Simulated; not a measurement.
# Cs2ZnSe: what a guessed cell relaxes into, part 3 of 4

Where does this trial cell of Cs2ZnSe go when cell and atoms are let free?

DFT PBE, scalar-relativistic, plane waves, PAW. The steps go on from the part before.

## Step 4: Final relaxation

The end of the coarse run is made exact in the group found at a tolerance of 0.06 Å and reduced to its primitive cell.

Contents of input.yaml:

```yaml
crystal:
  lattice:
    - [5.2158394931, 0.0, 0.0]
    - [0.0, 5.8318108992, 0.0]
    - [0.0, 0.0, 10.6394386585]
  atoms:
    - { symbol: Cs, position: [0.5, 0.0, 0.8023441959] }
    - { symbol: Cs, position: [0.5, 0.0, 0.1976558041] }
    - { symbol: Zn, position: [0.5, 0.5, 0.5] }
    - { symbol: Se, position: [0.0, 0.0, 0.0] }
basis:
  ecutwfc: 420
kpoints:
  mp_grid: { grid: [10, 8, 6] }
hamiltonian:
  xc: pbe
scf:
  occupations: { method: gaussian, width: 0.1 }
output:
  forces: true
  stress: true
  eigenvalues: true
  write_density: true
  write_potential: true
  elf: true
  volumetric_format: npy
relax:
  adjacent_minimum: "off"
  f_tol: 0.01
  max_steps: 80
  cell: { stress_tol: 0.05 }
```

Command:

```bash
> dft run input.yaml --threads 1 --pin off --max-ram 2048MiB --backend cpu --events-out ev --progress --plain --runs-dir out
```

Standard output:

```text
Warning: RAYON_NUM_THREADS=1 ignored (pool sized by the plan → 1); use --threads N
Engine: dft, aarch64-unknown-linux-gnu
Pseudopotentials: kind: paw
Pseudopotential: Cs, paw, valence charge 9, recommended cutoff 420 eV (normal), Cs.paw
Pseudopotential: Zn, paw, valence charge 12, recommended cutoff 420 eV (normal), Zn.paw
Pseudopotential: Se, paw, valence charge 16, recommended cutoff 420 eV (normal), Se.paw
Functional definition: PBE
  parameter kappa = 0.804
  parameter beta = 0.06672455060314922
  exchange = pbe_x(kappa = kappa, mu = beta*pi^2/3)
  correlation = pbe_c(beta = beta)
Crystal: 4 atoms, lattice volume = 323.628 Å³
Basis set: ecut = 420 eV, 6317 PW (Γ), exchange–correlation on 72×80×144 points (8 copies of the dense FFT grid, shifted against one another)
Bands: 28, of which v1, the nominal top of the filled ones, is band 23 counted from 1 (22 counted from 0)
Symmetry: 8 space group operations
Space group: Pmmm (ITA 47), of the structure as read, at distance tolerance 6.9e-5 Å
k-points: 120 of 480
Non-local potential: Cs, projectors of the file, l = 0: 3, l = 1: 2, l = 2: 2, l = 3: 2
Non-local potential: Zn, projectors of the file, l = 0: 2, l = 1: 2, l = 2: 3, l = 3: 1
Non-local potential: Se, projectors of the file, l = 0: 2, l = 1: 2, l = 2: 3, l = 3: 1
PAW form: soft (Blöchl's): semilocal exchange-correlation on the pseudo side does not see the compensation charge
PAW one-centre angular grid: Cs, 194 points (default); XC on 64 Gauss nodes
PAW one-centre angular grid: Zn, 590 points (default); XC on 64 Gauss nodes
PAW one-centre angular grid: Se, 590 points (default); XC on 64 Gauss nodes
Initial density: superposition of atomic densities (neutral atoms: chi_scale 0, normalization atom), corrected by the library's trained network
Initial wavefunctions: pseudopotential atomic-orbital guess
Functional: x = pbe(κ = 0.804, μ = 0.2195149727645171), c = pbe(β = 0.06672455060314922)
SCF iter   1: F=—  HF=-20130.814606 eV  |F-HF|=—  |Δ(HF+E_count)|=         —  Δρ=3.91e-3  dr2=4.02e-1  ethr=1.77e-3  ⟨swp⟩=8.1  Hψ=15805  notcnv=0
preconditioner: auto → Resta (q_TF=auto, 1.971 Å⁻¹)  ε∞=2.8  [insulator: Δε(μ)=0.664 eV  Ē_g=8.704 eV  σ=0.100 eV  W_gap=1.00  n_scr=38 (ndim 8)  ℏωp=11.7 eV  f_vac=0.389  D(μ)=0.00/eV (n_scr^D=0)  ε∞_Penn≈2.8]
SCF iter   2: F=—  HF=-20130.722911 eV  |F-HF|=—  |Δ(HF+E_count)|=   9.17e-2  Δρ=2.23e-3  dr2=3.77e-2  ethr=8.74e-4  ⟨swp⟩=2.9  Hψ=5295  notcnv=0  defer=109
preconditioner: auto → LDOS  [metal: Δε(μ)=0.056 eV  Ē_g=8.600 eV  σ=0.100 eV  W_gap=0.30  n_scr=38 (ndim 8)  ℏωp=11.7 eV  f_vac=0.393  D(μ)=0.83/eV (n_scr^D=2)  β→1.0]
SCF iter   3: F=—  HF=-20130.713794 eV  |F-HF|=—  |Δ(HF+E_count)|=   9.12e-3  Δρ=6.84e-4  dr2=5.13e-3  ethr=8.21e-5  ⟨swp⟩=2.5  Hψ=7693  notcnv=0  defer=47
SCF iter   4: F=—  HF=-20130.714299 eV  |F-HF|=—  |Δ(HF+E_count)|=   5.05e-4  Δρ=6.11e-4  dr2=5.86e-3  ethr=1.11e-5  ⟨swp⟩=2.0  Hψ=6079  notcnv=0  defer=47
SCF iter   5: F=—  HF=-20130.713763 eV  |F-HF|=—  |Δ(HF+E_count)|=   5.36e-4  Δρ=1.71e-4  dr2=2.32e-4  ethr=1.11e-5  ⟨swp⟩=1.8  Hψ=3427  notcnv=0  defer=47
SCF iter   6: F=—  HF=-20130.713751 eV  |F-HF|=—  |Δ(HF+E_count)|=   1.19e-5  Δρ=5.57e-5  dr2=6.38e-5  ethr=5.04e-7  ⟨swp⟩=2.0  Hψ=5245  notcnv=0  defer=47
SCF iter   7: F=—  HF=-20130.713745 eV  |F-HF|=—  |Δ(HF+E_count)|=   5.52e-6  Δρ=4.62e-5  dr2=6.35e-6  ethr=1.39e-7  ⟨swp⟩=2.0  Hψ=4067  notcnv=0  defer=47
SCF iter   8: F=—  HF=-20130.713745 eV  |F-HF|=—  |Δ(HF+E_count)|=   1.89e-7  Δρ=2.35e-5  dr2=1.01e-5  ethr=1.38e-8  ⟨swp⟩=2.0  Hψ=4210  notcnv=0  defer=47
SCF iter   9: F=—  HF=-20130.713744 eV  |F-HF|=—  |Δ(HF+E_count)|=   7.47e-7  Δρ=7.44e-6  dr2=7.41e-7  ethr=1.38e-8  ⟨swp⟩=1.8  Hψ=3448  notcnv=0  defer=47
SCF iter  10: F=-20130.713744 eV  HF=-20130.713744 eV  |F-HF|=2.31e-8  |Δ(HF+E_count)|=   2.65e-8  Δρ=1.88e-6  dr2=4.30e-8  ethr=2.17e-10  ⟨swp⟩=11.1  Hψ=23915  notcnv=0
SCF 1 converged in 10 iterations: F = -20130.713744 eV  dr2 = 4.30e-8
relax step   1: F+E_penalty+E_count = -20130.71374427 eV  Δ(F+E_penalty+E_count) = +0.000e0 eV  max|allowed force component| = 1.992e-3 eV/Å  Δτ_max = 0.0000 Å  P = +0.039 GPa  Ω = 323.628 Å³  (10 SCF iters, dr2 threshold 1.00e-7 eV, accepted)
[... from here on, the SCF cycles and remarks between the steps are left out ...]
relax step   2: F+E_penalty+E_count = -20130.71624901 eV  Δ(F+E_penalty+E_count) = -2.505e-3 eV  max|allowed force component| = 5.022e-3 eV/Å  Δτ_max = 0.0064 Å  P = +0.038 GPa  Ω = 324.744 Å³  energy of the carried Pulay correction = -2.426e-5 eV  (6 SCF iters, dr2 threshold 8.79e-8 eV, accepted)
relax step   3: F+E_penalty+E_count = -20130.73217655 eV  Δ(F+E_penalty+E_count) = -1.593e-2 eV  max|allowed force component| = 4.545e-3 eV/Å  Δτ_max = 0.0388 Å  P = +0.051 GPa  Ω = 333.516 Å³  energy of the carried Pulay correction = -2.124e-4 eV  (9 SCF iters, dr2 threshold 8.33e-8 eV, accepted)
relax step   4: F+E_penalty+E_count = -20130.74352300 eV  Δ(F+E_penalty+E_count) = -1.135e-2 eV  max|allowed force component| = 6.955e-3 eV/Å  Δτ_max = 0.0318 Å  P = +0.060 GPa  Ω = 342.662 Å³  energy of the carried Pulay correction = -4.036e-4 eV  (8 SCF iters, dr2 threshold 5.08e-8 eV, accepted)
relax step   5: F+E_penalty+E_count = -20130.75005072 eV  Δ(F+E_penalty+E_count) = -6.528e-3 eV  max|allowed force component| = 1.163e-2 eV/Å  Δτ_max = 0.0332 Å  P = +0.038 GPa  Ω = 352.215 Å³  energy of the carried Pulay correction = -5.980e-4 eV  (8 SCF iters, dr2 threshold 3.15e-8 eV, accepted)
relax step   6: F+E_penalty+E_count = -20130.75118606 eV  Δ(F+E_penalty+E_count) = -1.135e-3 eV  max|allowed force component| = 5.669e-3 eV/Å  Δτ_max = 0.0156 Å  P = +0.007 GPa  Ω = 356.150 Å³  energy of the carried Pulay correction = -6.770e-4 eV  (8 SCF iters, dr2 threshold 3.96e-8 eV, accepted)
relax step   7: F+E_penalty+E_count = -20130.75214719 eV  Δ(F+E_penalty+E_count) = -9.611e-4 eV  max|allowed force component| = 1.767e-3 eV/Å  Δτ_max = 0.0034 Å  P = -0.012 GPa  Ω = 356.398 Å³  energy of the carried Pulay correction = -6.826e-4 eV  (6 SCF iters, dr2 threshold 2.03e-8 eV, accepted)
relax step   8: F+E_penalty+E_count = -20130.75318712 eV  Δ(F+E_penalty+E_count) = -1.040e-3 eV  max|allowed force component| = 1.292e-3 eV/Å  Δτ_max = 0.0025 Å  P = -0.026 GPa  Ω = 355.212 Å³  energy of the carried Pulay correction = -6.598e-4 eV  (10 SCF iters, accepted)
relax step   9: F+E_penalty+E_count = -20130.75344038 eV  Δ(F+E_penalty+E_count) = -2.533e-4 eV  max|allowed force component| = 2.126e-3 eV/Å  Δτ_max = 0.0078 Å  P = -0.029 GPa  Ω = 353.980 Å³  energy of the carried Pulay correction = -6.344e-4 eV  (10 SCF iters, accepted)
relax step  10: F+E_penalty+E_count = -20130.75447089 eV  Δ(F+E_penalty+E_count) = -1.031e-3 eV  max|allowed force component| = 1.257e-3 eV/Å  Δτ_max = 0.0485 Å  P = -0.011 GPa  Ω = 346.142 Å³  energy of the carried Pulay correction = -4.698e-4 eV  (12 SCF iters, accepted)
relax step  11: F+E_penalty+E_count = -20130.76041760 eV  Δ(F+E_penalty+E_count) = -5.947e-3 eV  max|allowed force component| = 1.260e-3 eV/Å  Δτ_max = 0.0000 Å  P = +0.023 GPa  Ω = 346.142 Å³  stress off target by 9.44e-2 GPa  SCF on the basis re-selected at this cell (its energy is not comparable with the rows above)  (13 SCF iters)
relax step  12: F+E_penalty+E_count = -20130.76534009 eV  Δ(F+E_penalty+E_count) = -4.922e-3 eV  max|allowed force component| = 4.652e-3 eV/Å  Δτ_max = 0.0338 Å  P = +0.022 GPa  Ω = 350.527 Å³  energy of the carried Pulay correction = -9.057e-5 eV  (8 SCF iters, dr2 threshold 2.23e-8 eV, accepted)
relax step  13: F+E_penalty+E_count = -20130.77035043 eV  Δ(F+E_penalty+E_count) = -5.010e-3 eV  max|allowed force component| = 7.038e-3 eV/Å  Δτ_max = 0.0315 Å  P = +0.003 GPa  Ω = 360.688 Å³  energy of the carried Pulay correction = -3.319e-4 eV  (8 SCF iters, dr2 threshold 1.44e-8 eV, accepted)
relax step  14: F+E_penalty+E_count = -20130.77066140 eV  Δ(F+E_penalty+E_count) = -3.110e-4 eV  max|allowed force component| = 7.039e-3 eV/Å  Δτ_max = 0.0000 Å  P = +0.003 GPa  Ω = 360.688 Å³  stress off target by 4.34e-2 GPa  SCF on the basis re-selected at this cell (its energy is not comparable with the rows above)  (12 SCF iters)
basis re-selected at this cell: Δ(F+E_penalty+E_count) = -3.110e-4 eV, ΔP = -0.000 GPa vs the last step (what re-selecting the basis moved, of the pressure what is left beyond the Pulay correction that the steps carried, after the strain that the cell walked since its last selection, with what the two solves' SCF thresholds leave and, on support functions, any second-order correction that the steps lacked; it is no measure of the basis error at this ecutwfc). The dense FFT grid was sized anew with the basis: this SCF ran on 36×50×64 points, the steps before it on 36×48×72, so part of this shift can come from that change (see relax.cell in the input reference). This SCF's stress stands 4.34e-2 GPa from its target on what of the cell is left free (relax.cell.stress_tol is 5.00e-2 GPa) and its largest allowed force component is 7.04e-3 eV/Å (relax.f_tol is 1.00e-2 eV/Å): within both
WARN: The input density's exchange-correlation potential varies sharply where the density is thin. Do not read a vacuum level from v_tot or v_xc, or from such a field of the output density. On a cell that repeats whose density bears no net charge and no dipole along the vacuum's axis use v_es (v_loc + v_h of the components); under efield.dipole_correction with no amplitude use v_es + v_field, which holds any external_charges[].barrier, or the levels of the report's work_function block, which leave it out; under a non-zero efield.amplitude the vacuum is tilted and has no level; on a cell that repeats and bears such a dipole with no correction it is tilted too, and efield.dipole_correction with no amplitude gives each side of its ramp a level where efield: is served; in a cell that repeats whose density bears a net charge (total_charge, or a fill off its count) it is curved and has none; of a slab under crystal.periodic whose density bears no net charge use v_es, which has a level on each side, short of where the two are joined; of another it falls or rises all the way out and has none; of a slab beside external_charges read slab_vacuum_level instead, which it has where they leave it neutral. The grid or the basis barely resolves most such structure, and the values can differ between equally converged runs; as a rule a tighter scf.convergence.dr2_threshold does not remove it. Where the density itself ripples (under the LDA too) a higher basis.ecutwfc lessens it. The files hold the spikes' plane waves up to the density's cutoff. Files: v_tot and the like, and their columns of v_z.tsv (output.write_potential); v_xc and the like, and their columns of v_comp_z.tsv (output.write_potential_components); where files of the output density stand in their place, no point of their own thin density is over the threshold below, and this is of outcome.potential() and, of a run that writes arrays (npy), the arrays of these names. Measured: with its Gaussian average of σ = 0.25 Å subtracted twice, the exchange-correlation potential is over 0.1 eV at 4985 of the grid points where the equally averaged density (valence and model cores) is under 1e-3 e/Å³, and 1.59 eV at the most among them, at an averaged density of 3.9e-4 e/Å³. See output.write_potential in the manual, Limitations
SCF converged after 12 iterations
Free energy (F): -20130.770661 eV
Harris-Foulkes:  -20130.770661 eV  (|F-HF|=1.06e-10)
Internal energy: -20130.770297 eV  (E = F + TS)
E sigma→0 (E₀):  -20130.770479 eV
Entropy (-TS):   -0.000365 eV (-0.091 meV/atom)
Fermi energy:    0.956332 eV
--- Per-component energies (eV) ---
  E_band       = -717.608060
  E_kinetic    = 532.352985
  E_local      = -7475.877204  (includes V_loc(G=0)·N_el)
  E_nonlocal   = 76.915579
  E_hartree    = 3382.568406
  E_xc         = -588.104362
  E_vxc        = -399.883587  (∫ρ·V_xc dr)
  E_paw        = -13870.640218  (= ΣΔE_a)
  E_vpaw       = -216.251825  (= ΣTr[D̂ρ^β])
  E_aug_tail   = -0.000960  (compensation charges beyond the density's cutoff)
  E_ewald      = -2187.984523
  E_smearing   = -0.000365  (= −TS)
  E_closure    = 0.000000  (closes the sum)
  Σ components = -20130.770661   (vs F -20130.770661, Δ=0.00e0)
--- Forces (eV/Å), atoms counted from 1 ---
  atom   1  Cs     0.00000000    -0.00000000     0.00703887
  atom   2  Cs    -0.00000000     0.00000000    -0.00703887
  atom   3  Zn    -0.00000000     0.00000000     0.00000000
  atom   4  Se     0.00000000    -0.00000000     0.00000000
  max |Σ_I F_I| component: 8.67e-19 eV/Å
--- Stress (GPa, compression-positive) ---
       -0.019512       0.000000       0.000000
        0.000000       0.043402       0.000000
        0.000000       0.000000      -0.014896
  P = ⅓ Tr σ = 0.0030 GPa (0.030 kbar)
--- Band table (eV; the first three rows and the last of 120) ---
  k-point 0: bands = ["-44.3397", "-44.3388", "-44.3354", "-44.3306", "-44.3301", "-21.2901", "-21.2602", "-9.6908", "-8.2414", "-8.1913", "-8.0412", "-8.0013", "-7.9702", "-7.9471", "-7.0153", "-7.0127", "-7.0102", "-7.0071", "-7.0027", "-3.0165", "0.1562", "0.4595", "0.7046", "1.7005", "1.8267", "2.4283", "3.2946", "3.3517"]
[... 3 lines left out ...]
--- Relaxed structure (12 steps of the walk, 12 accepted, 2 SCFs on fresh bases) ---
  F+E_penalty+E_count = -20130.77066140 eV   max|allowed force component| = 7.039e-3 eV/Å   (the final SCF, on the basis selected at the relaxed cell)
  cell:  # Å, volume = 360.6877 Å³
    - [5.22260697962713, 0.0, 0.0]
    - [0.0, 7.2780043364761, 0.0]
    - [0.0, 0.0, 9.489246103947616]
  atoms:
    - { symbol: Cs, position: [0.49999999999999994, -2.0640350588307742e-36, 0.7785330958195633] }
    - { symbol: Cs, position: [0.49999999999999994, 0.0, 0.22146690418043638] }
    - { symbol: Zn, position: [0.49999999999999994, 0.4999999999999999, 0.5] }
    - { symbol: Se, position: [-1.4135213666200205e-35, 1.0320175294153871e-36, -1.4266570729904513e-19] }
```

Wall time 20 min (1 thread of Arm Neoverse V1, shared host); peak memory 1.1 GiB.

Relaxation path:

```
step  E - E(step 1) (eV/cell)  largest force component (eV/Å)  pressure (GPa)  volume (Å³)
   1                   0.0000                          0.0020            0.04       323.63
   2                  -0.0025                          0.0050            0.04       324.74
   3                  -0.0184                          0.0045            0.05       333.52
   4                  -0.0298                          0.0070            0.06       342.66
   5                  -0.0363                          0.0116            0.04       352.22
   6                  -0.0374                          0.0057            0.01       356.15
   7                  -0.0384                          0.0018           -0.01       356.40
   8                  -0.0394                          0.0013           -0.03       355.21
   9                  -0.0397                          0.0021           -0.03       353.98
  10                  -0.0407                          0.0013           -0.01       346.14
  11                  -0.0467                          0.0013            0.02       346.14
  12                  -0.0516                          0.0047            0.02       350.53
  13                  -0.0566                          0.0070            0.00       360.69
  14                  -0.0569                          0.0070            0.00       360.69
```

Step 1 is the start. Steps 11, 14 each repeat the geometry before them on a plane-wave basis chosen anew, so the energy can jump there without any move.

|  | before | after | change |
| --- | --- | --- | --- |
| a (Å) | 5.216 | 5.223 | +0.1 % |
| b (Å) | 5.832 | 7.278 | +24.8 % |
| c (Å) | 10.639 | 9.489 | -10.8 % |
| volume (Å³/atom) | 80.91 | 90.17 | +11.5 % |
| shortest distance (Å) | 3.350 | 3.352 | +0.1 % |
| space group (0.01 Å) | Pmmm | Pmmm | same |

Forces and stress were held to the start's 8 operations: a distortion of lower symmetry was not tested.

Density in a lattice plane of the grid's cell (edges 5.22 and 9.49 Å, at 0.000 of the third edge), which holds Cs and Se.

Ten even steps from '0' (0.00 e/Å³) to '9' (45.31 e/Å³):
```
10000000000000
00000000000000
00000000000000
00000000000000
00000000000000
00000000000000
00000000000000
00000000000000
00000000000000
00000000000000
00000000000000
00000000000000
00000000000000
00000000000000
00000000000000
00000000000000
00000000000000
00000000000000
10000000000000
93000000000003
```
Columns run along the first of these edges and rows up along the second, over one cell in 14 and 20 even steps from the bottom left corner. Atoms in the plane (fractional): Cs at (0.50, 0.78), Cs at (0.50, 0.22), Se at (1.00, 1.00).

ELF in the same plane.

Values, 12 rows by 6 columns:
```
0.79 0.74 0.13 0.66 0.13 0.74
0.68 0.13 0.85 0.57 0.85 0.13
0.11 0.13 0.90 0.03 0.90 0.13
0.01 0.11 0.79 0.88 0.79 0.11
0.00 0.02 0.15 0.27 0.15 0.02
0.00 0.00 0.01 0.01 0.01 0.00
0.00 0.02 0.15 0.27 0.15 0.02
0.01 0.11 0.79 0.88 0.79 0.11
0.11 0.13 0.90 0.03 0.90 0.13
0.68 0.13 0.85 0.57 0.85 0.13
0.79 0.74 0.13 0.66 0.13 0.74
0.09 0.79 0.35 0.01 0.35 0.79
```
Columns run along the first of these edges and rows up along the second, over one cell in 6 and 12 even steps from the bottom left corner. Atoms in the plane (fractional): Cs at (0.50, 0.78), Cs at (0.50, 0.22), Se at (1.00, 1.00).

Both are smooth fields of the valence electrons: close to the nuclei they are not physical.

Outside the cores ELF peaks at 0.80 in the shell around Se, 0.9 Å from Se; 0.57 between the atoms, 1.8 Å from Zn; 0.54 beside Zn, off the lines to its neighbours, 1.7 Å from Zn.

(Part 3 of 4 ends here.)
